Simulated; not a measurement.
# CH₆BNSi: inputs that go wrong

Aim: try 4 inputs for CH₆BNSi as typed, read how each ends, and find what has to change.

Computed with an electronic-structure code, Gaussian basis. Level: the settings change from run to run.

### Step 1. The relaxed structure

The structure was relaxed beforehand with PBE0-D4 in a triple-zeta def2 set.

SMILES `[SiH3]N1BC1`, 10 atoms, charge 0, spin multiplicity 1.

Atoms are counted from 1 here; the program's logs count them from 0.

Bond lengths: Si1–N2 1.718 Å, Si1–H5 1.486 Å, Si1–H6 1.484 Å, Si1–H7 1.486 Å, N2–B3 1.359 Å, N2–C4 1.499 Å, B3–C4 1.537 Å, B3–H8 1.183 Å, C4–H9 1.089 Å, C4–H10 1.089 Å. Angles: N2–Si1–H5 109.8°, N2–Si1–H6 108.6°, N2–Si1–H7 109.8°, H5–Si1–H6 110.1°, H5–Si1–H7 108.4°, H6–Si1–H7 110.1°, Si1–N2–B3 160.1°, Si1–N2–C4 135.0°, B3–N2–C4 64.9°, N2–B3–C4 62.0°, N2–B3–H8 142.6°, C4–B3–H8 155.4°, N2–C4–B3 53.2°, N2–C4–H9 115.5°, N2–C4–H10 115.5°, B3–C4–H9 121.9°, B3–C4–H10 121.9°, H9–C4–H10 113.7°.

### Step 2. Try 1

File in.yaml:

```yaml
crystal:
  periodic: [false, false, false]
  atoms:
    - {symbol: Si, position_ang: [0.301781, 1.464771, 0.412681]}
    - {symbol: N, position_ang: [-0.174916, -0.169920, 0.181862]}
    - {symbol: B, position_ang: [-0.774064, -1.369914, 0.401887]}
    - {symbol: C, position_ang: [0.099723, -1.218138, -0.853983]}
    - {symbol: H, position_ang: [-0.138516, 2.286047, -0.745269]}
    - {symbol: H, position_ang: [-0.322356, 1.967886, 1.661218]}
    - {symbol: H, position_ang: [1.782455, 1.548514, 0.512203]}
    - {symbol: H, position_ang: [-1.482242, -1.942198, 1.157414]}
    - {symbol: H, position_ang: [-0.332533, -1.032152, -1.835881]}
    - {symbol: H, position_ang: [1.123867, -1.586197, -0.889329]}
basis:
  gaussian: {orbitals: aug-pcseg-2}
total_charge: 1
magnetization: {spin_polarized: true, initial_magnetization: 1}
hamiltonian: {xc: {name: BHLYP}}
accuracy: high
```

Command:

```console
$ dft run in.yaml --threads 2 --pin off --events-out ev --progress --plain --max-ram 4352MiB
```

The log of the run:

```text
Functional definition: BHLYP
  name "BHLYP"
  cite "Becke, J. Chem. Phys. 98, 1372 (1993) doi:10.1063/1.464304"
  cite "Becke, Phys. Rev. A 38, 3098 (1988) doi:10.1103/PhysRevA.38.3098"
  cite "Lee, Yang & Parr, Phys. Rev. B 37, 785 (1988) doi:10.1103/PhysRevB.37.785"
  parameter a = 0.5
  exchange = (1 - a)*b88_x + a*exact_x
  correlation = lyp_c
4902 factors; integrals over basis functions are off by at most 3.8e-9 eV
Error: with its mean field the run needs 4.80 GiB of memory, and 4.25 GiB are given
refused for memory
```

It took 16 s on 2 threads of Intel Xeon 6975P-C, shared host; peak memory 2.3 GiB.

Diagnosis: It says: «with its mean field the run needs 4.80 GiB of memory, and 4.25 GiB are given» The memory limit is under what the program plans for this job. It asks for 4.80 GiB, and 4.25 GiB are there. Remedy: raise the memory limit. The input also asks for charge 1 and multiplicity 2, not those of the species named; set them back first.

### Step 3. Try 2

File in.yaml:

```yaml
crystal:
  periodic: [false, false, false]
  atoms:
    - {symbol: Si, position_ang: [0.301781, 1.464771, 0.412681]}
    - {symbol: N, position_ang: [-0.174916, -0.169920, 0.181862]}
    - {symbol: B, position_ang: [-0.774064, -1.369914, 0.401887]}
    - {symbol: C, position_ang: [0.099723, -1.218138, -0.853983]}
    - {symbol: H, position_ang: [-0.138516, 2.286047, -0.745269]}
    - {symbol: H, position_ang: [-0.322356, 1.967886, 1.661218]}
    - {symbol: H, position_ang: [1.782455, 1.548514, 0.512203]}
    - {symbol: H, position_ang: [-1.482242, -1.942198, 1.157414]}
    - {symbol: H, position_ang: [1.423867, -1.536197, -0.839329]}
    - {symbol: H, position_ang: [1.123867, -1.586197, -0.889329]}
basis:
  gaussian: {orbitals: def2-TZVPD, fitting: {mean_field: cc-pVTZ-jkfit}}
hamiltonian: {xc: {name: wB97M-V}}
scf: {lower_state_search: light}
output: {forces: true}
```

Same command.

The log of the run, cut to the lines that bear on the results:

```text
Functional definition: wB97M-V
  name "wB97M-V"
  cite "Mardirossian & Head-Gordon, J. Chem. Phys. 144, 214110 (2016) doi:10.1063/1.4952647"
  cite "Becke, J. Chem. Phys. 107, 8554 (1997) doi:10.1063/1.475007"
  cite "Vydrov & Van Voorhis, J. Chem. Phys. 133, 244103 (2010) doi:10.1063/1.3521275"
  # Of w^i u^j: cxij and so on, Table III.
[...]
  gx(w, u) = 1 - cx + cx01*u + cx10*w
  gss(w, u) = css00 + css04*u^4 + css10*w + css20*w^2 + css43*w^4*u^3
  gos(w, u) = cos00 + cos10*w + (cos20 + cos21*u)*w^2 + (cos60 + cos61*u)*w^6
[...]
      + integral(e_c_pw_mod_opposite_spin*gos(b97_w_opposite, b97_u_opposite)) + vv10(b, c)
538 factors; integrals over basis functions are off by at most 5.2e-1 eV
538 factors; integrals over basis functions are off by at most 2.3e-4 eV
[...]
Atom 0 at     0.301781     1.464771     0.412681 Å, force    -0.102934     0.681981    -0.157391 eV/Å
Atom 1 at    -0.174916    -0.169920     0.181862 Å, force     0.742527    -0.607803    -0.258706 eV/Å
Atom 2 at    -0.774064    -1.369914     0.401887 Å, force     0.720759    -0.819224     0.675280 eV/Å
Atom 3 at     0.099723    -1.218138    -0.853983 Å, force    -7.056364     3.282531    -1.504202 eV/Å
Atom 4 at    -0.138516     2.286047    -0.745269 Å, force     0.079152    -0.099433     0.148760 eV/Å
Atom 5 at    -0.322356     1.967886     1.661218 Å, force     0.082704    -0.089944    -0.132010 eV/Å
Atom 6 at     1.782455     1.548514     0.512203 Å, force    -0.179372    -0.124745     0.013643 eV/Å
Atom 7 at    -1.482242    -1.942198     1.157414 Å, force     0.056333     0.068775    -0.133910 eV/Å
Atom 8 at     1.423867    -1.536197    -0.839329 Å, force   105.137773    17.184240    18.667896 eV/Å
Atom 9 at     1.123867    -1.586197    -0.889329 Å, force   -99.480577   -19.476379   -17.319361 eV/Å
Dipole moment:     0.285568     0.033695     0.348782 e Å
```

Wall time 7 s (2 threads of Intel Xeon 6975P-C, shared host); peak memory 0.55 GiB.

Diagnosis: The run converged, but a converged run isn't a right one. One atom was put on top of another. The shortest distance is 0.31 Å (H9–H10), against 1.09 Å in the relaxed molecule. Its energy is no property of the relaxed molecule. Fix: restore the atom's position.

### Step 4. Try 3

File in.yaml:

```yaml
crystal:
  periodic: [false, false, false]
  atoms:
    - {symbol: Si, position_ang: [0.570284, 2.768018, 0.779854]}
    - {symbol: N, position_ang: [-0.330544, -0.321102, 0.343670]}
    - {symbol: B, position_ang: [-1.462769, -2.588764, 0.759456]}
    - {symbol: C, position_ang: [0.188449, -2.301948, -1.613795]}
    - {symbol: H, position_ang: [-0.261757, 4.320004, -1.408355]}
    - {symbol: H, position_ang: [-0.609164, 3.718767, 3.139248]}
    - {symbol: H, position_ang: [3.368354, 2.926268, 0.967923]}
    - {symbol: H, position_ang: [-2.801032, -3.670223, 2.187196]}
    - {symbol: H, position_ang: [-0.628397, -1.950486, -3.469313]}
    - {symbol: H, position_ang: [2.123802, -2.997480, -1.680590]}
basis:
  gaussian: {orbitals: def2-SVPD}
hamiltonian: {xc: {name: wB97M-V}}
```

Same command.

The log of the run, cut to the lines that bear on the results:

```text
Functional definition: wB97M-V
  name "wB97M-V"
  cite "Mardirossian & Head-Gordon, J. Chem. Phys. 144, 214110 (2016) doi:10.1063/1.4952647"
  cite "Becke, J. Chem. Phys. 107, 8554 (1997) doi:10.1063/1.475007"
  cite "Vydrov & Van Voorhis, J. Chem. Phys. 133, 244103 (2010) doi:10.1063/1.3521275"
  # Of w^i u^j: cxij and so on, Table III.
[...]
  gx(w, u) = 1 - cx + cx01*u + cx10*w
  gss(w, u) = css00 + css04*u^4 + css10*w + css20*w^2 + css43*w^4*u^3
  gos(w, u) = cos00 + cos10*w + (cos20 + cos21*u)*w^2 + (cos60 + cos61*u)*w^6
[...]
      + integral(e_c_pw_mod_opposite_spin*gos(b97_w_opposite, b97_u_opposite)) + vv10(b, c)
1124 factors; their error is unknown
503 factors; integrals over basis functions are off by at most 2.0e-5 eV
[...]
mean field -11132.84866285 eV, -409.1246422438 hartree, gradient 6.3e-6 eV, S^2 0.000000; 4 other end points of the search recorded, 0 dependent functions left out
reference -11132.84875479 eV, -409.1246456227 hartree; 19, 19 occupied and 113, 113 virtual orbitals, 1124 factors
Total energy: -11132.84875479 eV, -409.1246456227 hartree
```

Run time: 13 s. Hardware: 2 threads of Intel Xeon 6975P-C, shared host; peak memory 0.45 GiB.

What is wrong: It ended without an error, which proves nothing about the input. The coordinates are in bohr but typed as ångström. The shortest distance is 2.06 Å (C4–H9), against 1.09 Å in the relaxed molecule. Its energy is no property of the relaxed molecule. Cure: take the coordinates from the file in ångström.

### Step 5. Try 4

File in.yaml:

```yaml
crystal:
  periodic: [false, false, false]
  atoms:
    - {symbol: Si, position_ang: [0.301781, 1.464771, 0.412681]}
    - {symbol: N, position_ang: [-0.174916, -0.169920, 0.181862]}
    - {symbol: B, position_ang: [-0.774064, -1.369914, 0.401887]}
    - {symbol: C, position_ang: [0.099723, -1.218138, -0.853983]}
    - {symbol: H, position_ang: [-0.138516, 2.286047, -0.745269]}
    - {symbol: H, position_ang: [-0.322356, 1.967886, 1.661218]}
    - {symbol: H, position_ang: [1.782455, 1.548514, 0.512203]}
    - {symbol: H, position_ang: [-1.482242, -1.942198, 1.157414]}
    - {symbol: H, position_ang: [-0.332533, -1.032152, -1.835881]}
    - {symbol: H, position_ang: [1.123867, -1.586197, -0.889329]}
basis:
  gaussian: {orbitals: def2-mTZVPP}
magnetization: {spin_polarized: true, initial_magnetization: 1}
hamiltonian: {xc: {name: wB97X}}
output: {forces: true}
```

Same command.

The log of the run:

```text
Error: a molecule whose nuclei and cores have a total charge of 38 cannot have a net charge of 0 together with 1 unpaired electrons
```

It took 0.05 s on 2 threads of Intel Xeon 6975P-C, shared host.

**Diagnosis.** Refused before any calculation. The number of unpaired electrons doesn't fit the electron count. To mend it, make charge and initial_magnetization agree: an even electron count takes an even number of unpaired electrons.

### Step 6. How the tries ended

```tsv
try	level	ended	cause	time
1	BHLYP/aug-pcseg-2	refused	the memory limit is under what the program plans for this job	16 s
2	wB97M-V/def2-TZVPD	converged	one atom was put on top of another	7 s
3	wB97M-V/def2-SVPD	converged	the coordinates are in bohr but typed as ångström	13 s
4	wB97X/def2-mTZVPP	refused	the number of unpaired electrons doesn't fit the electron count	0.05 s
```

2 refused, 2 converged. The dangerous case is the input that converges on a wrong geometry, charge, spin, basis or grid: often only a look at the input shows it.
